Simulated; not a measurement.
# 2 layers of WS2 (Tungstenite): band edges up the ladder, part 2 of 4

Take 2 layers of WS2 (Tungstenite) out of the relaxed bulk and relax. Aim: the gap, band edges and levels at named points of 2 layers of WS2 (Tungstenite).

DFT PBE+D3(BJ), scalar-relativistic, plane waves, PAW. Earlier steps stand in the parts before. Steps at another level of theory say so in their titles or inputs.

## (3) Relaxing cell and atoms, sheet

File input.yaml:

```yaml
crystal:
  lattice:
    - [3.1570596878, 0.0, 0.0]
    - [-1.5785298439, 2.7340938909, 0.0]
    - [0.0, 0.0, 44.3688380902]
  atoms:
    - { symbol: S, position: [0.3333333333, 0.6666666667, 0.3964992161] }
    - { symbol: W, position: [0.6666666667, 0.3333333333, 0.4319597311] }
    - { symbol: S, position: [0.3333333333, 0.6666666667, 0.4673935163] }
    - { symbol: S, position: [0.0, 0.0, 0.5326064837] }
    - { symbol: W, position: [0.3333333333, 0.6666666667, 0.5680669986] }
    - { symbol: S, position: [0.0, 0.0, 0.6035007839] }
  periodic: [true, true, false]
basis:
  ecutwfc: 420
kpoints:
  mp_grid: { grid: [12, 12, 1] }
hamiltonian:
  xc: pbe
  dispersion: d3bj
scf:
  occupations: { method: gaussian, width: 0.02 }
output:
  forces: true
  stress: true
  eigenvalues: true
  write_density: true
  write_potential: true
  elf: true
  volumetric_format: npy
relax:
  adjacent_minimum: "off"
  f_tol: 0.005
  max_steps: 80
  cell: { stress_2d_tol: 0.02 }
```

Command:

```
> dft run input.yaml --threads 2 --pin off --max-ram 5120MiB --backend cpu --events-out ev --progress --plain --runs-dir out
```

Output:

```text
Warning: RAYON_NUM_THREADS=2 ignored (pool sized by the plan → 2); use --threads N
Engine: dft, x86_64-unknown-linux-gnu
Pseudopotentials: kind: paw
Pseudopotential: S, paw, valence charge 6, recommended cutoff 420 eV (normal), S.paw
Pseudopotential: W, paw, valence charge 14, recommended cutoff 420 eV (normal), W.paw
Functional definition: PBE
  parameter kappa = 0.804
  parameter beta = 0.06672455060314922
  exchange = pbe_x(kappa = kappa, mu = beta*pi^2/3)
  correlation = pbe_c(beta = beta)
Crystal: 6 atoms, lattice volume = 382.978 Å³
Basis set: ecut = 420 eV, 7397 PW (Γ), exchange–correlation on 48×48×600 points (8 copies of the dense FFT grid, shifted against one another)
Bands: 32, of which v1, the nominal top of the filled ones, is band 26 counted from 1 (25 counted from 0)
Symmetry: 6 space group operations
Space group: P3m1 (ITA 156), of the structure as read, at distance tolerance 7.3e-5 Å
k-points: 19 of 144 (time reversal used)
Non-local potential: S, projectors of the file, l = 0: 2, l = 1: 2, l = 2: 2
Non-local potential: W, projectors of the file, l = 0: 3, l = 1: 2, l = 2: 2, l = 3: 1
PAW form: soft (Blöchl's): semilocal exchange-correlation on the pseudo side does not see the compensation charge
PAW one-centre angular grid: S, 110 points (default); XC on 64 Gauss nodes
PAW one-centre angular grid: W, 590 points (default); XC on 64 Gauss nodes
Initial density: superposition of atomic densities (neutral atoms: chi_scale 0, normalization atom), corrected by the library's trained network
Initial wavefunctions: pseudopotential atomic-orbital guess
Functional: x = pbe(κ = 0.804, μ = 0.2195149727645171), c = pbe(β = 0.06672455060314922)
SCF iter   1: F=—  HF=-24384.989507 eV  |F-HF|=—  |Δ(HF+E_count)|=         —  Δρ=2.92e-3  dr2=4.05e-2  ethr=1.77e-3  ⟨swp⟩=14.7  Hψ=4706  notcnv=0
preconditioner: auto → Resta (q_TF=auto, 1.956 Å⁻¹)  ε∞=2.8  [insulator: Δε(μ)=1.346 eV  Ē_g=8.414 eV  σ=0.020 eV  W_gap=1.00  n_scr=26 (ndim 8)  ℏωp=11.4 eV  f_vac=0.710  D(μ)=0.00/eV (n_scr^D=0)  ε∞_Penn≈2.8  vacuum switching on, ρ_ref=5.1e-3 e/Å³]
SCF iter   2: F=—  HF=-24384.999487 eV  |F-HF|=—  |Δ(HF+E_count)|=   9.98e-3  Δρ=1.78e-3  dr2=3.15e-2  ethr=7.80e-5  ⟨swp⟩=4.7  Hψ=1808  notcnv=0  defer=26
SCF iter   3: F=—  HF=-24384.998347 eV  |F-HF|=—  |Δ(HF+E_count)|=   1.14e-3  Δρ=1.15e-3  dr2=2.79e-3  ethr=6.06e-5  ⟨swp⟩=3.5  Hψ=1041  notcnv=0  defer=26
SCF iter   4: F=—  HF=-24385.001752 eV  |F-HF|=—  |Δ(HF+E_count)|=   3.40e-3  Δρ=4.89e-4  dr2=2.03e-3  ethr=5.37e-6  ⟨swp⟩=3.9  Hψ=1502  notcnv=0  defer=26
SCF iter   5: F=—  HF=-24385.001778 eV  |F-HF|=—  |Δ(HF+E_count)|=   2.65e-5  Δρ=1.01e-4  dr2=4.66e-5  ethr=3.89e-6  ⟨swp⟩=2.3  Hψ=822  notcnv=0  defer=26
SCF iter   6: F=—  HF=-24385.001654 eV  |F-HF|=—  |Δ(HF+E_count)|=   1.24e-4  Δρ=4.28e-5  dr2=1.03e-5  ethr=8.95e-8  ⟨swp⟩=3.1  Hψ=1443  notcnv=0  defer=26
SCF iter   7: F=—  HF=-24385.001658 eV  |F-HF|=—  |Δ(HF+E_count)|=   3.27e-6  Δρ=2.07e-5  dr2=8.91e-6  ethr=1.98e-8  ⟨swp⟩=3.1  Hψ=1160  notcnv=0  defer=26
SCF iter   8: F=—  HF=-24385.001657 eV  |F-HF|=—  |Δ(HF+E_count)|=   6.17e-7  Δρ=9.91e-6  dr2=9.71e-7  ethr=1.71e-8  ⟨swp⟩=2.6  Hψ=853  notcnv=0  defer=26
SCF iter   9: F=—  HF=-24385.001657 eV  |F-HF|=—  |Δ(HF+E_count)|=   1.94e-7  Δρ=5.43e-6  dr2=2.95e-7  ethr=1.87e-9  ⟨swp⟩=3.3  Hψ=1181  notcnv=0  defer=26
SCF iter  10: F=-24385.001657 eV  HF=-24385.001657 eV  |F-HF|=1.71e-8  |Δ(HF+E_count)|=   2.91e-8  Δρ=2.64e-6  dr2=4.56e-8  ethr=1.92e-10  ⟨swp⟩=25.3  Hψ=7460  notcnv=0
SCF 1 converged in 10 iterations: F = -24385.001657 eV  dr2 = 4.56e-8
relax step   1: F+E_penalty+E_count = -24385.00165721 eV  Δ(F+E_penalty+E_count) = +0.000e0 eV  max|allowed force component| = 7.774e-2 eV/Å  Δτ_max = 0.0000 Å  P = +0.361 N/m  Ω = 382.978 Å³  fix = [c, alpha, beta]  reactions: c +0.000 N/m  (10 SCF iters, dr2 threshold 1.00e-7 eV, accepted)
Crystal: 6 atoms, lattice volume = 383.432 Å³
Initial density: handed on by an earlier stage of this run
Initial wavefunctions: those handed on with the density
iter 1 solved again at ethr=3.00e-5 eV; its pass at ethr=3.10e-3 eV (dr2=1.56e-2 eV) is discarded
SCF iter   1: F=—  HF=-24385.003188 eV  |F-HF|=—  |Δ(HF+E_count)|=         —  Δρ=2.30e-3  dr2=1.53e-2  ethr=3.00e-5  ⟨swp⟩=3.6  Hψ=4632  notcnv=0
preconditioner: auto → Resta (q_TF=auto, 1.956 Å⁻¹)  ε∞=2.8  [insulator: Δε(μ)=1.397 eV  Ē_g=8.421 eV  σ=0.020 eV  W_gap=1.00  n_scr=26 (ndim 8)  ℏωp=11.4 eV  f_vac=0.708  D(μ)=0.00/eV (n_scr^D=0)  ε∞_Penn≈2.8  vacuum switching on, ρ_ref=5.1e-3 e/Å³]
SCF iter   2: F=—  HF=-24385.002324 eV  |F-HF|=—  |Δ(HF+E_count)|=   8.64e-4  Δρ=1.08e-3  dr2=9.55e-3  ethr=2.93e-5  ⟨swp⟩=3.6  Hψ=980  notcnv=0  defer=8
SCF iter   3: F=—  HF=-24385.001883 eV  |F-HF|=—  |Δ(HF+E_count)|=   4.41e-4  Δρ=8.28e-4  dr2=5.18e-3  ethr=1.84e-5  ⟨swp⟩=3.9  Hψ=1079  notcnv=0  defer=7
SCF iter   4: F=—  HF=-24385.001573 eV  |F-HF|=—  |Δ(HF+E_count)|=   3.10e-4  Δρ=1.48e-4  dr2=9.57e-5  ethr=9.96e-6  ⟨swp⟩=3.6  Hψ=1124  notcnv=0  defer=2
SCF iter   5: F=—  HF=-24385.001369 eV  |F-HF|=—  |Δ(HF+E_count)|=   2.03e-4  Δρ=8.32e-5  dr2=2.32e-5  ethr=1.84e-7  ⟨swp⟩=4.1  Hψ=1576  notcnv=0
SCF iter   6: F=—  HF=-24385.001373 eV  |F-HF|=—  |Δ(HF+E_count)|=   3.92e-6  Δρ=5.02e-5  dr2=1.46e-5  ethr=4.46e-8  ⟨swp⟩=2.9  Hψ=1291  notcnv=0
SCF iter   7: F=—  HF=-24385.001370 eV  |F-HF|=—  |Δ(HF+E_count)|=   3.48e-6  Δρ=2.88e-5  dr2=4.47e-6  ethr=2.82e-8  ⟨swp⟩=2.7  Hψ=1217  notcnv=0
SCF iter   8: F=—  HF=-24385.001369 eV  |F-HF|=—  |Δ(HF+E_count)|=   1.12e-6  Δρ=1.02e-5  dr2=2.91e-6  ethr=8.60e-9  ⟨swp⟩=3.1  Hψ=1233  notcnv=0
SCF iter   9: F=-24385.001369 eV  HF=-24385.001369 eV  |F-HF|=6.21e-9  |Δ(HF+E_count)|=   2.87e-7  Δρ=2.00e-6  dr2=2.51e-8  ethr=7.26e-10  ⟨swp⟩=20.8  Hψ=8107  notcnv=0
SCF 2 converged in 9 iterations: F = -24385.001369 eV  dr2 = 2.51e-8
relax step   2: F+E_penalty+E_count = -24385.00136852 eV  Δ(F+E_penalty+E_count) = +2.887e-4 eV  max|allowed force component| = 2.658e-2 eV/Å  Δτ_max = 0.0420 Å  P = -0.121 N/m  Ω = 383.432 Å³  energy of the carried Pulay correction = -2.258e-5 eV  fix = [c, alpha, beta]  (9 SCF iters, dr2 threshold 3.78e-7 eV, rejected (line search))
Crystal: 6 atoms, lattice volume = 383.263 Å³
iter 1 solved again at ethr=1.63e-5 eV; its pass at ethr=3.10e-3 eV (dr2=8.48e-3 eV) is discarded
SCF iter   1: F=—  HF=-24385.003061 eV  |F-HF|=—  |Δ(HF+E_count)|=         —  Δρ=1.71e-3  dr2=8.42e-3  ethr=1.63e-5  ⟨swp⟩=4.2  Hψ=4611  notcnv=0
preconditioner: auto → Resta (q_TF=auto, 1.956 Å⁻¹)  ε∞=2.8  [insulator: Δε(μ)=1.364 eV  Ē_g=8.421 eV  σ=0.020 eV  W_gap=1.00  n_scr=26 (ndim 8)  ℏωp=11.4 eV  f_vac=0.710  D(μ)=0.00/eV (n_scr^D=0)  ε∞_Penn≈2.8  vacuum switching on, ρ_ref=5.1e-3 e/Å³]
SCF iter   2: F=—  HF=-24385.002629 eV  |F-HF|=—  |Δ(HF+E_count)|=   4.32e-4  Δρ=8.04e-4  dr2=5.53e-3  ethr=1.62e-5  ⟨swp⟩=3.1  Hψ=953  notcnv=0  defer=6
SCF iter   3: F=—  HF=-24385.002372 eV  |F-HF|=—  |Δ(HF+E_count)|=   2.58e-4  Δρ=6.24e-4  dr2=2.88e-3  ethr=1.06e-5  ⟨swp⟩=3.6  Hψ=1084  notcnv=0  defer=4
SCF iter   4: F=—  HF=-24385.002189 eV  |F-HF|=—  |Δ(HF+E_count)|=   1.83e-4  Δρ=1.01e-4  dr2=3.41e-5  ethr=5.54e-6  ⟨swp⟩=3.5  Hψ=1077  notcnv=0  defer=3
SCF iter   5: F=—  HF=-24385.002268 eV  |F-HF|=—  |Δ(HF+E_count)|=   7.91e-5  Δρ=6.56e-5  dr2=2.38e-5  ethr=6.56e-8  ⟨swp⟩=3.9  Hψ=1606  notcnv=0
SCF iter   6: F=—  HF=-24385.002261 eV  |F-HF|=—  |Δ(HF+E_count)|=   7.30e-6  Δρ=3.82e-5  dr2=8.91e-6  ethr=4.58e-8  ⟨swp⟩=2.9  Hψ=1031  notcnv=0
SCF iter   7: F=—  HF=-24385.002262 eV  |F-HF|=—  |Δ(HF+E_count)|=   1.40e-6  Δρ=1.12e-5  dr2=7.23e-7  ethr=1.71e-8  ⟨swp⟩=2.9  Hψ=1198  notcnv=0
SCF iter   8: F=—  HF=-24385.002038 eV  |F-HF|=—  |Δ(HF+E_count)|=   2.24e-4  Δρ=4.09e-6  dr2=1.96e-7  ethr=1.39e-9  ⟨swp⟩=3.6  Hψ=1419  notcnv=0
SCF iter   9: F=—  HF=-24385.002038 eV  |F-HF|=—  |Δ(HF+E_count)|=   1.14e-8  Δρ=1.51e-6  dr2=9.25e-9  ethr=3.78e-10  ⟨swp⟩=3.6  Hψ=1224  notcnv=0
SCF iter  10: F=—  HF=-24385.002038 eV  |F-HF|=—  |Δ(HF+E_count)|=   7.97e-9  Δρ=3.35e-7  dr2=1.14e-9  ethr=1.78e-11  ⟨swp⟩=3.3  Hψ=1351  notcnv=0
SCF iter  11: F=—  HF=-24385.002038 eV  |F-HF|=—  |Δ(HF+E_count)|=  6.15e-10  Δρ=1.19e-7  dr2=2.10e-10  ethr=2.19e-12  ⟨swp⟩=3.1  Hψ=1152  notcnv=0
SCF iter  12: F=—  HF=-24385.002038 eV  |F-HF|=—  |Δ(HF+E_count)|=  4.73e-11  Δρ=6.24e-8  dr2=4.80e-11  ethr=1.00e-12  ⟨swp⟩=2.7  Hψ=953  notcnv=0
SCF iter  13: F=—  HF=-24385.002038 eV  |F-HF|=—  |Δ(HF+E_count)|=  5.09e-11  Δρ=2.37e-8  dr2=1.32e-11  ethr=1.00e-12  ⟨swp⟩=1.2  Hψ=636  notcnv=0
SCF iter  14: F=-24385.002038 eV  HF=-24385.002038 eV  |F-HF|=2.15e-10  |Δ(HF+E_count)|=  1.38e-10  Δρ=1.03e-8  dr2=8.56e-13  ethr=1.00e-12  ⟨swp⟩=12.2  Hψ=4705  notcnv=0
SCF 3 converged in 14 iterations: F = -24385.002038 eV  dr2 = 8.56e-13
relax step   3: F+E_penalty+E_count = -24385.00203790 eV  Δ(F+E_penalty+E_count) = -3.807e-4 eV  max|allowed force component| = 3.236e-2 eV/Å  Δτ_max = 0.0140 Å  P = -0.069 N/m  Ω = 383.263 Å³  energy of the carried Pulay correction = -1.414e-5 eV  fix = [c, alpha, beta]  reactions: c -0.000 N/m  (14 SCF iters, accepted)
[... 10 lines left out ...]
relax step   4: F+E_penalty+E_count = -24385.00210431 eV  Δ(F+E_penalty+E_count) = -6.641e-5 eV  max|allowed force component| = 8.639e-4 eV/Å  Δτ_max = 0.0026 Å  P = +0.015 N/m  Ω = 383.273 Å³  energy of the carried Pulay correction = -1.465e-5 eV  fix = [c, alpha, beta]  reactions: c +0.000 N/m  (6 SCF iters, dr2 threshold 6.54e-8 eV, accepted)
Initial wavefunctions: pseudopotential atomic-orbital guess (no wavefunctions were taken with the density)
iter 1 solved again at ethr=1.08e-7 eV; its pass at ethr=3.10e-3 eV (dr2=5.64e-5 eV) is discarded
SCF iter   1: F=—  HF=-24385.002162 eV  |F-HF|=—  |Δ(HF+E_count)|=         —  Δρ=7.97e-6  dr2=4.85e-8  ethr=1.08e-7  ⟨swp⟩=6.8  Hψ=7986  notcnv=0
SCF iter   2: F=—  HF=-24385.002081 eV  |F-HF|=—  |Δ(HF+E_count)|=   8.09e-5  Δρ=4.08e-6  dr2=4.17e-8  ethr=9.33e-11  ⟨swp⟩=6.0  Hψ=2409  notcnv=0
SCF iter   3: F=—  HF=-24385.002096 eV  |F-HF|=—  |Δ(HF+E_count)|=   1.51e-5  Δρ=2.75e-6  dr2=8.26e-9  ethr=8.01e-11  ⟨swp⟩=2.7  Hψ=862  notcnv=0
SCF iter   4: F=—  HF=-24385.002112 eV  |F-HF|=—  |Δ(HF+E_count)|=   1.59e-5  Δρ=1.19e-6  dr2=1.20e-9  ethr=1.59e-11  ⟨swp⟩=3.3  Hψ=1099  notcnv=0
SCF iter   5: F=—  HF=-24385.002117 eV  |F-HF|=—  |Δ(HF+E_count)|=   5.68e-6  Δρ=4.26e-7  dr2=1.83e-10  ethr=2.30e-12  ⟨swp⟩=3.6  Hψ=1359  notcnv=0
SCF iter   6: F=—  HF=-24385.002118 eV  |F-HF|=—  |Δ(HF+E_count)|=   1.02e-6  Δρ=2.22e-7  dr2=5.64e-11  ethr=1.00e-12  ⟨swp⟩=2.5  Hψ=963  notcnv=0
SCF iter   7: F=—  HF=-24385.002119 eV  |F-HF|=—  |Δ(HF+E_count)|=   6.77e-7  Δρ=6.47e-8  dr2=9.53e-11  ethr=1.00e-12  ⟨swp⟩=3.1  Hψ=1013  notcnv=0
SCF iter   8: F=—  HF=-24385.002119 eV  |F-HF|=—  |Δ(HF+E_count)|=   8.86e-9  Δρ=3.91e-8  dr2=8.83e-12  ethr=1.00e-12  ⟨swp⟩=1.5  Hψ=672  notcnv=0
SCF iter   9: F=—  HF=-24385.002119 eV  |F-HF|=—  |Δ(HF+E_count)|=   5.08e-9  Δρ=2.21e-8  dr2=6.22e-12  ethr=1.00e-12  ⟨swp⟩=12.1  Hψ=4597  notcnv=0
SCF iter  10: F=-24385.002119 eV  HF=-24385.002119 eV  |F-HF|=1.99e-9  |Δ(HF+E_count)|=   7.12e-9  Δρ=6.26e-9  dr2=3.90e-13  ethr=1.00e-12  ⟨swp⟩=7.4  Hψ=3599  notcnv=0
SCF 5 converged in 10 iterations: F = -24385.002119 eV  dr2 = 3.90e-13
relax step   5: F+E_penalty+E_count = -24385.00211909 eV  Δ(F+E_penalty+E_count) = -1.478e-5 eV  max|allowed force component| = 8.309e-4 eV/Å  Δτ_max = 0.0000 Å  P = +0.015 N/m  Ω = 383.273 Å³  fix = [c, alpha, beta]  reactions: c +0.000 N/m  stress off target by 1.52e-2 N/m on what of the cell is left free  SCF on the basis re-selected at this cell (its energy is not comparable with the rows above)  (10 SCF iters)
basis re-selected at this cell: Δ(F+E_penalty+E_count) = -1.478e-5 eV, ΔP = -0.000 N/m vs the last step (what re-selecting the basis moved, of the pressure what is left beyond the Pulay correction that the steps carried, after the strain that the cell walked since its last selection, with what the two solves' SCF thresholds leave and, on support functions, any second-order correction that the steps lacked; it is no measure of the basis error at this ecutwfc). This SCF's stress stands 1.52e-2 N/m from its target on what of the cell is left free (relax.cell.stress_2d_tol is 2.00e-2 N/m) and its largest allowed force component is 8.31e-4 eV/Å (relax.f_tol is 5.00e-3 eV/Å): within both
WARN: The output density's exchange-correlation potential varies sharply where the density is thin. Do not read a vacuum level from v_tot or v_xc, or from such a field of the output density. On a cell that repeats whose density bears no net charge and no dipole along the vacuum's axis use v_es (v_loc + v_h of the components); under efield.dipole_correction with no amplitude use v_es + v_field, which holds any external_charges[].barrier, or the levels of the report's work_function block, which leave it out; under a non-zero efield.amplitude the vacuum is tilted and has no level; on a cell that repeats and bears such a dipole with no correction it is tilted too, and efield.dipole_correction with no amplitude gives each side of its ramp a level where efield: is served; in a cell that repeats whose density bears a net charge (total_charge, or a fill off its count) it is curved and has none; of a slab under crystal.periodic whose density bears no net charge use v_es, which has a level on each side, short of where the two are joined; of another it falls or rises all the way out and has none; of a slab beside external_charges read slab_vacuum_level instead, which it has where they leave it neutral. The grid or the basis barely resolves most such structure, and the values can differ between equally converged runs; as a rule a tighter scf.convergence.dr2_threshold does not remove it. Where the density itself ripples (under the LDA too) a higher basis.ecutwfc lessens it. The files hold the spikes' plane waves up to the density's cutoff. Files: v_tot_of_output_density and the like, and their columns of v_z.tsv (output.write_potential); v_xc_of_output_density and the like, and their columns of v_comp_z.tsv (output.write_potential_components). Measured: with its Gaussian average of σ = 0.25 Å subtracted twice, the exchange-correlation potential is over 0.1 eV at 1 of the grid points where the equally averaged density (valence and model cores) is under 1e-3 e/Å³, and 0.112 eV at the most among them, at an averaged density of 8.1e-10 e/Å³. See output.write_potential in the manual, Limitations
SCF converged after 10 iterations
Free energy (F): -24385.002119 eV
Harris-Foulkes:  -24385.002119 eV  (|F-HF|=1.99e-9)
Internal energy: -24385.002119 eV  (E = F + TS)
E sigma→0 (E₀):  -24385.002119 eV
Fermi energy:    -4.554250 eV
--- Per-component energies (eV) ---
  E_band       = -1245.094582
  E_kinetic    = 1333.570514
  E_local      = -211114.672522  (includes V_loc(G=0)·N_el)
  E_nonlocal   = 114.717766
  E_hartree    = 104761.063299
  E_xc         = -924.723498
  E_vxc        = -830.611360  (∫ρ·V_xc dr)
  E_paw        = -19526.295485  (= ΣΔE_a)
  E_vpaw       = -270.225406  (= ΣTr[D̂ρ^β])
  E_aug_tail   = -0.000124  (compensation charges beyond the density's cutoff)
  E_ewald      = 100973.557721
  E_disp       = -2.219791  (pairwise vdW)
  E_smearing   = -0.000000  (= −TS)
  E_closure    = -0.000000  (closes the sum)
  Σ components = -24385.002119   (vs F -24385.002119, Δ=0.00e0)
--- Forces (eV/Å), atoms counted from 1 ---
  atom   1  S     -0.00000000    -0.00000000     0.00036528
  atom   2  W      0.00000000     0.00000000    -0.00010675
  atom   3  S     -0.00000000     0.00000000    -0.00079089
  atom   4  S     -0.00000000    -0.00000000     0.00083089
  atom   5  W      0.00000000     0.00000000     0.00008219
  atom   6  S     -0.00000000    -0.00000000    -0.00038058
  max |Σ_I F_I| component: 1.40e-7 eV/Å
--- 2D stress c σ (N/m, compression-positive) ---
        0.015247       0.000000      -0.000000
        0.000000       0.015247      -0.000000
       -0.000000      -0.000000       0.000000
  P = ½ c Tr σ = 0.0152 N/m
--- Band table (eV; the first three rows and the last of 19) ---
  k-point 0: bands = ["-79.6516", "-79.5763", "-43.9497", "-43.8744", "-43.7694", "-43.7694", "-43.6946", "-43.6946", "-20.6375", "-20.4716", "-19.0476", "-18.7762", "-12.4728", "-11.8556", "-8.5552", "-8.5552", "-8.4818", "-8.4818", "-8.4618", "-7.3087", "-7.3087", "-7.2931", "-7.2317", "-7.2317", "-6.0228", "-5.2360", "-2.8179", "-2.8179", "-2.7441", "-2.7441", "-2.6485", "-2.6485"]
  k-point 1: bands = ["-79.6503", "-79.5750", "-43.9452", "-43.8699", "-43.7942", "-43.7752", "-43.7194", "-43.7003", "-20.5201", "-20.3541", "-18.9993", "-18.7356", "-12.3337", "-11.7167", "-8.8609", "-8.7865", "-8.6899", "-8.4404", "-8.3663", "-7.9193", "-7.4950", "-7.4158", "-7.2227", "-6.8884", "-6.0438", "-5.4021", "-2.9357", "-2.9005", "-2.8259", "-2.8132", "-2.7714", "-2.6711"]
  k-point 2: bands = ["-79.6469", "-79.5716", "-43.9329", "-43.8615", "-43.8576", "-43.7909", "-43.7866", "-43.7160", "-20.1849", "-20.0196", "-18.8617", "-18.6206", "-11.9574", "-11.3477", "-9.5690", "-9.4907", "-9.1869", "-8.6581", "-8.1270", "-8.0503", "-7.9241", "-7.8436", "-7.3155", "-6.8749", "-6.2130", "-5.9066", "-3.4433", "-3.1226", "-3.0381", "-2.8796", "-2.8591", "-2.6395"]
  k-point 18: bands = ["-79.6305", "-79.5552", "-44.0384", "-44.0033", "-43.9637", "-43.9285", "-43.8740", "-43.7987", "-18.0655", "-17.9949", "-17.9844", "-17.9079", "-11.5846", "-11.5176", "-11.1775", "-11.0787", "-10.2772", "-10.2638", "-9.6601", "-9.6164", "-9.0151", "-8.9642", "-8.1979", "-8.0521", "-5.7355", "-5.6477", "-3.8091", "-3.7356", "-2.5035", "-2.4496", "-1.6328", "-1.5583"]
--- Relaxed structure (4 steps of the walk, 3 accepted, 1 SCFs on fresh bases) ---
  F+E_penalty+E_count = -24385.00211909 eV   max|allowed force component| = 8.309e-4 eV/Å   (the final SCF, on the basis selected at the relaxed cell)
  cell:  # Å, volume = 383.2727 Å³
    - [3.158272654370882, 0.0, 2.737907673298451e-82]
    - [-1.579136327185441, 2.735144350762894, 1.706928865095173e-83]
    - [3.8478139241996805e-81, 2.498536586593531e-81, 44.3688380902]
  atoms:
    - { symbol: S, position: [0.3333333333333332, 0.6666666666666664, 0.3961848834945411] }
    - { symbol: W, position: [0.6666666666666667, 0.3333333333333332, 0.43171610514562603] }
    - { symbol: S, position: [0.3333333333333332, 0.6666666666666664, 0.46715833536786616] }
    - { symbol: S, position: [-1.2094428693441596e-17, -3.083952846216892e-17, 0.5328385392117451] }
    - { symbol: W, position: [0.3333333333333332, 0.6666666666666664, 0.5683047818692236] }
    - { symbol: S, position: [-1.1999516008831008e-17, -3.083952846216892e-17, 0.6038240846109978] }
```

Wall time 65 s (2 threads of Intel Xeon Platinum 8375C at 2.90GHz (Ice Lake), shared host); peak memory 0.72 GiB.

The steps of the relaxation:

```
step  energy from step 1 (eV/cell)  largest force component (eV/Å)  pressure (GPa)  volume (Å³)
   1                        0.0000                          0.0777             n/a       382.98
   2                        0.0003                          0.0266             n/a       383.43
   3                       -0.0004                          0.0324             n/a       383.26
   4                       -0.0004                          0.0009             n/a       383.27
   5                       -0.0005                          0.0008             n/a       383.27
```

Step 1 is the start. Step 5 repeats the geometry before it on a plane-wave basis chosen anew for that cell, so its energy need not be comparable with the rows above. Step 2 was tried and not accepted.

|  | before | after | change |
| --- | --- | --- | --- |
| a (Å) | 3.157 | 3.158 | 0.0 % |
| b (Å) | 3.157 | 3.158 | 0.0 % |
| shortest distance (Å) | 2.407 | 2.408 | 0.0 % |
| space group (0.01 Å) | P3m1 | P3m1 | same |

Forces and stress were held to the start's 6 operations: a distortion of lower symmetry was not tested.

Density in a lattice plane of the grid's cell (edges 3.16 and 44.37 Å, at 0.667 of the third edge), which holds S and W.

Ten even steps from '0' (0.00 e/Å³) to '9' (1.62 e/Å³):
```
000000
000000
000000
000000
000000
000000
000000
211123
259422
000000
245421
262621
000000
000000
000000
000000
000000
000000
000000
000000
```
Columns run along the first of these edges and rows up along the second, over one cell in 6 and 20 even steps from the bottom left corner. Atoms in the plane (fractional): S at (0.33, 0.40), S at (0.33, 0.47), W at (0.33, 0.57).

ELF in the same plane.

Ten even steps from ' ' (0.00) to '@' (0.76):
```
            
            
            
            
            
            
          ..
@@==::==@@@@
++--**--++##
  ::++::    
++@@@@@@++..
@@%%  @@@@::
  ==**==    
            
            
            
            
            
            
            
```
Columns run along the first of these edges and rows up along the second, over one cell in 6 and 20 even steps from the bottom left corner. Atoms in the plane (fractional): S at (0.33, 0.40), S at (0.33, 0.47), W at (0.33, 0.57).

Both are smooth fields of the valence electrons: close to the nuclei they are not physical.

Maxima of ELF outside the ion cores: 0.95 beside S, off the lines to its neighbours, 0.9 Å from S; 0.87 on the S–W line, 0.8 Å from S; 0.87 in the shell around S, 0.8 Å from S.

## (4) Energy of exfoliation

Sheet less bulk: 52.5 meV/atom, which over the bulk's in-plane cell is 36.5 meV/Å².

[end of part 2 of 4]
